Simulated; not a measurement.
**CH2ClNSi (singlet): geometry optimisation**

Where does this start of CH2ClNSi (singlet) end when it is relaxed?

The runs use an electronic-structure code, Gaussian basis; RKS PBE0/def2-SVP.

8 further runs of the same task are left out: 1 that didn't finish, 7 set aside as unsound or not needed.

**1. The system as given**

6 atoms, charge 0, spin multiplicity 1.

Atoms are counted from 1 here; the program's logs count them from 0.

Bond lengths: N1–C2 1.219 Å, C2–Si3 1.888 Å, Si3–Cl4 1.952 Å, Si3–H5 1.511 Å, Si3–H6 1.507 Å. Angles: N1–C2–Si3 178.3°, C2–Si3–Cl4 111.9°, C2–Si3–H5 110.9°, C2–Si3–H6 111.7°, Cl4–Si3–H5 106.3°, Cl4–Si3–H6 108.3°, H5–Si3–H6 107.5°.

The start is a generated structure. Sticks and bond lists go by distance. 

**2. The run**

File in.yaml:

```yaml
crystal:
  periodic: [false, false, false]
  atoms:
    - {symbol: N, position_ang: [0.766900, -2.298900, 0.909100]}
    - {symbol: C, position_ang: [0.411900, -1.209200, 0.493800]}
    - {symbol: Si, position_ang: [-0.083100, 0.491500, -0.159600]}
    - {symbol: Cl, position_ang: [-1.830100, 0.456700, -1.029900]}
    - {symbol: H, position_ang: [0.899900, 0.975800, -1.200000]}
    - {symbol: H, position_ang: [-0.123500, 1.520100, 0.940400]}
basis:
  gaussian: {orbitals: def2-SVP}
hamiltonian: {xc: pbe0}
relax: {f_tol: 0.01, max_steps: 150}
```

On the command line:

```console
dft run in.yaml --threads 1 --pin off --events-out ev --progress --plain --max-ram 24576MiB --backend cuda --devices 0, --max-vram 18GiB
```

The log of the run:

```text
Functional definition: PBE0
  name "PBE0"
  cite "Adamo & Barone, J. Chem. Phys. 110, 6158 (1999) doi:10.1063/1.478522"
  cite "Perdew, Burke & Ernzerhof, Phys. Rev. Lett. 77, 3865 (1996) doi:10.1103/PhysRevLett.77.3865"
  parent pbe
  parameter a = 0.25
  parameter kappa = 0.804
  parameter beta = 0.06672455060314922
  exchange = (1 - a)*pbe_x(kappa = kappa, mu = beta*pi^2/3) + a*exact_x
  correlation = pbe_c(beta = beta)
782 factors; integrals over basis functions are off by at most 2.2e-4 eV
mean field evaluation 1: about -22938.7040 eV, gradient 3.2e1 eV
mean field evaluation 2: about -22930.7786 eV, gradient 6.5e1 eV
mean field evaluation 4: about -22941.1892 eV, gradient 1.8e0 eV
mean field evaluation 8: about -22941.2209 eV, gradient 1.4e-1 eV
mean field -22941.22097017 eV, -843.0743205358 hartree, gradient 3.3e-5 eV, S^2 0.000000; 0 other end points of the search recorded, 0 dependent functions left out
the calculation of the forces begins
reference -22941.22098969 eV, -843.0743212530 hartree; 23, 23 occupied and 51, 51 virtual orbitals, 782 factors
relax step   1: F+E_penalty+E_count = -22941.22097017 eV  Δ(F+E_penalty+E_count) = +0.000e0 eV  max|allowed force component| = 5.548e0 eV/Å  Δτ_max = 0.0000 Å  (26 SCF iters, accepted)
these checks for a lower state are left out or cut short: starts, cluster_reference, orbital_swaps, neighbouring_geometries, increment
782 factors; integrals over basis functions are off by at most 2.1e-4 eV
mean field evaluation 16: about -22941.4118 eV, gradient 9.1e0 eV
mean field -22941.58757867 eV, -843.0877931496 hartree, gradient 1.0e-5 eV, S^2 0.000000; 0 other end points of the search recorded, 0 dependent functions left out
the calculation of the forces begins
reference -22941.58759803 eV, -843.0877938610 hartree; 23, 23 occupied and 51, 51 virtual orbitals, 782 factors
relax step   2: F+E_penalty+E_count = -22941.58757867 eV  Δ(F+E_penalty+E_count) = -3.666e-1 eV  max|allowed force component| = 4.454e-1 eV/Å  Δτ_max = 0.1387 Å  (30 SCF iters, accepted)
these checks for a lower state are left out or cut short: starts, cluster_reference, orbital_swaps, neighbouring_geometries, increment
782 factors; integrals over basis functions are off by at most 2.1e-4 eV
mean field -22941.60939043 eV, -843.0885947169 hartree, gradient 1.6e-5 eV, S^2 0.000000; 0 other end points of the search recorded, 0 dependent functions left out
the calculation of the forces begins
reference -22941.60940977 eV, -843.0885954276 hartree; 23, 23 occupied and 51, 51 virtual orbitals, 782 factors
relax step   3: F+E_penalty+E_count = -22941.60939043 eV  Δ(F+E_penalty+E_count) = -2.181e-2 eV  max|allowed force component| = 1.825e-1 eV/Å  Δτ_max = 0.0420 Å  (30 SCF iters, accepted)
these checks for a lower state are left out or cut short: starts, cluster_reference, orbital_swaps, neighbouring_geometries, increment
782 factors; integrals over basis functions are off by at most 2.1e-4 eV
mean field evaluation 32: about -22941.6108 eV, gradient 5.1e-4 eV
mean field -22941.61075565 eV, -843.0886448878 hartree, gradient 2.6e-5 eV, S^2 0.000000; 0 other end points of the search recorded, 0 dependent functions left out
the calculation of the forces begins
reference -22941.61077498 eV, -843.0886455981 hartree; 23, 23 occupied and 51, 51 virtual orbitals, 782 factors
relax step   4: F+E_penalty+E_count = -22941.61075565 eV  Δ(F+E_penalty+E_count) = -1.365e-3 eV  max|allowed force component| = 2.610e-2 eV/Å  Δτ_max = 0.0068 Å  (24 SCF iters, accepted)
these checks for a lower state are left out or cut short: starts, cluster_reference, orbital_swaps, neighbouring_geometries, increment
782 factors; integrals over basis functions are off by at most 2.1e-4 eV
mean field -22941.61081715 eV, -843.0886471480 hartree, gradient 1.4e-5 eV, S^2 0.000000; 0 other end points of the search recorded, 0 dependent functions left out
the calculation of the forces begins
reference -22941.61083648 eV, -843.0886478582 hartree; 23, 23 occupied and 51, 51 virtual orbitals, 782 factors
relax step   5: F+E_penalty+E_count = -22941.61081715 eV  Δ(F+E_penalty+E_count) = -6.150e-5 eV  max|allowed force component| = 1.854e-2 eV/Å  Δτ_max = 0.0018 Å  (23 SCF iters, accepted)
these checks for a lower state are left out or cut short: starts, cluster_reference, orbital_swaps, neighbouring_geometries, increment
782 factors; integrals over basis functions are off by at most 2.1e-4 eV
mean field -22941.61090931 eV, -843.0886505347 hartree, gradient 1.6e-5 eV, S^2 0.000000; 0 other end points of the search recorded, 0 dependent functions left out
the calculation of the forces begins
reference -22941.61092864 eV, -843.0886512450 hartree; 23, 23 occupied and 51, 51 virtual orbitals, 782 factors
relax step   6: F+E_penalty+E_count = -22941.61090931 eV  Δ(F+E_penalty+E_count) = -9.216e-5 eV  max|allowed force component| = 8.459e-3 eV/Å  Δτ_max = 0.0078 Å  (30 SCF iters, accepted)
782 factors; integrals over basis functions are off by at most 2.1e-4 eV
mean field evaluation 64: about -22941.6109 eV, gradient 3.3e-5 eV
mean field -22941.61090931 eV, -843.0886505347 hartree, gradient 1.6e-5 eV, S^2 0.000000; 1 other end points of the search recorded, 0 dependent functions left out
the calculation of the forces begins
reference -22941.61092864 eV, -843.0886512450 hartree; 23, 23 occupied and 51, 51 virtual orbitals, 782 factors
Total energy: -22941.61092864 eV, -843.0886512450 hartree
Atom 0 at     0.719245    -2.196601     0.875346 Å, force    -0.002341     0.008459    -0.002636 eV/Å
Atom 1 at     0.415794    -1.152679     0.471882 Å, force     0.003804    -0.005714     0.002643 eV/Å
Atom 2 at    -0.050967     0.525653    -0.167559 Å, force    -0.001784    -0.004193    -0.000093 eV/Å
Atom 3 at    -1.905836     0.386297    -1.034999 Å, force     0.000192     0.001977    -0.000337 eV/Å
Atom 4 at     0.958657     0.920111    -1.178997 Å, force    -0.000280     0.000024     0.000732 eV/Å
Atom 5 at    -0.094893     1.453219     0.988128 Å, force     0.000409    -0.000554    -0.000309 eV/Å
Dipole moment:     0.033380     0.603259    -0.131861 e Å
```

It took 10 s on 1 × NVIDIA H100 80GB HBM3 with 1 thread of AMD EPYC 7R13 (Zen 3), shared host; peak host memory 0.79 GiB.

Relaxation path:

| step | energy from step 1 (eV) | largest force component (eV/Å) |
| --- | --- | --- |
| 1 | 0.0000 | 5.5479 |
| 2 | -0.3666 | 0.4454 |
| 3 | -0.3884 | 0.1825 |
| 4 | -0.3898 | 0.0261 |
| 5 | -0.3898 | 0.0185 |
| 6 | -0.3899 | 0.0085 |

Close pairs (by a distance rule), those that changed most:

| bond | before (Å) | after (Å) | change (Å) |
| --- | --- | --- | --- |
| Si3–Cl4 | 1.952 | 2.052 | +0.100 |
| N1–C2 | 1.219 | 1.160 | -0.059 |
| C2–Si3 | 1.888 | 1.856 | -0.032 |
| Si3–H5 | 1.511 | 1.483 | -0.029 |
| Si3–H6 | 1.507 | 1.483 | -0.024 |

Mulliken charges at the end point, from the report:

| atom | value (e) |
| --- | --- |
| N1 | -0.04 |
| C2 | -0.25 |
| Si3 | 0.58 |
| Cl4 | -0.22 |
| H5 | -0.03 |
| H6 | -0.03 |

At the end: Bond lengths: N1–C2 1.160 Å, C2–Si3 1.856 Å, Si3–Cl4 2.052 Å, Si3–H5 1.483 Å, Si3–H6 1.483 Å. Angles: N1–C2–Si3 179.3°, C2–Si3–Cl4 108.2°, C2–Si3–H5 107.7°, C2–Si3–H6 107.7°, Cl4–Si3–H5 110.2°, Cl4–Si3–H6 110.2°, H5–Si3–H6 112.7°.

**3. Summary of results**

```
                  quantity           value
                     steps               6
             energy gained        0.390 eV
shift from the start (rms)         0.087 Å
              total energy  -22941.6109 eV
             dipole moment          2.97 D
```

In words: The bonds of the start are those of the end. Si3–Cl4 went from 1.952 to 2.052 Å. No vibrations were run, so this is a stationary point, not a proven minimum, and this spin need not be the ground state's.
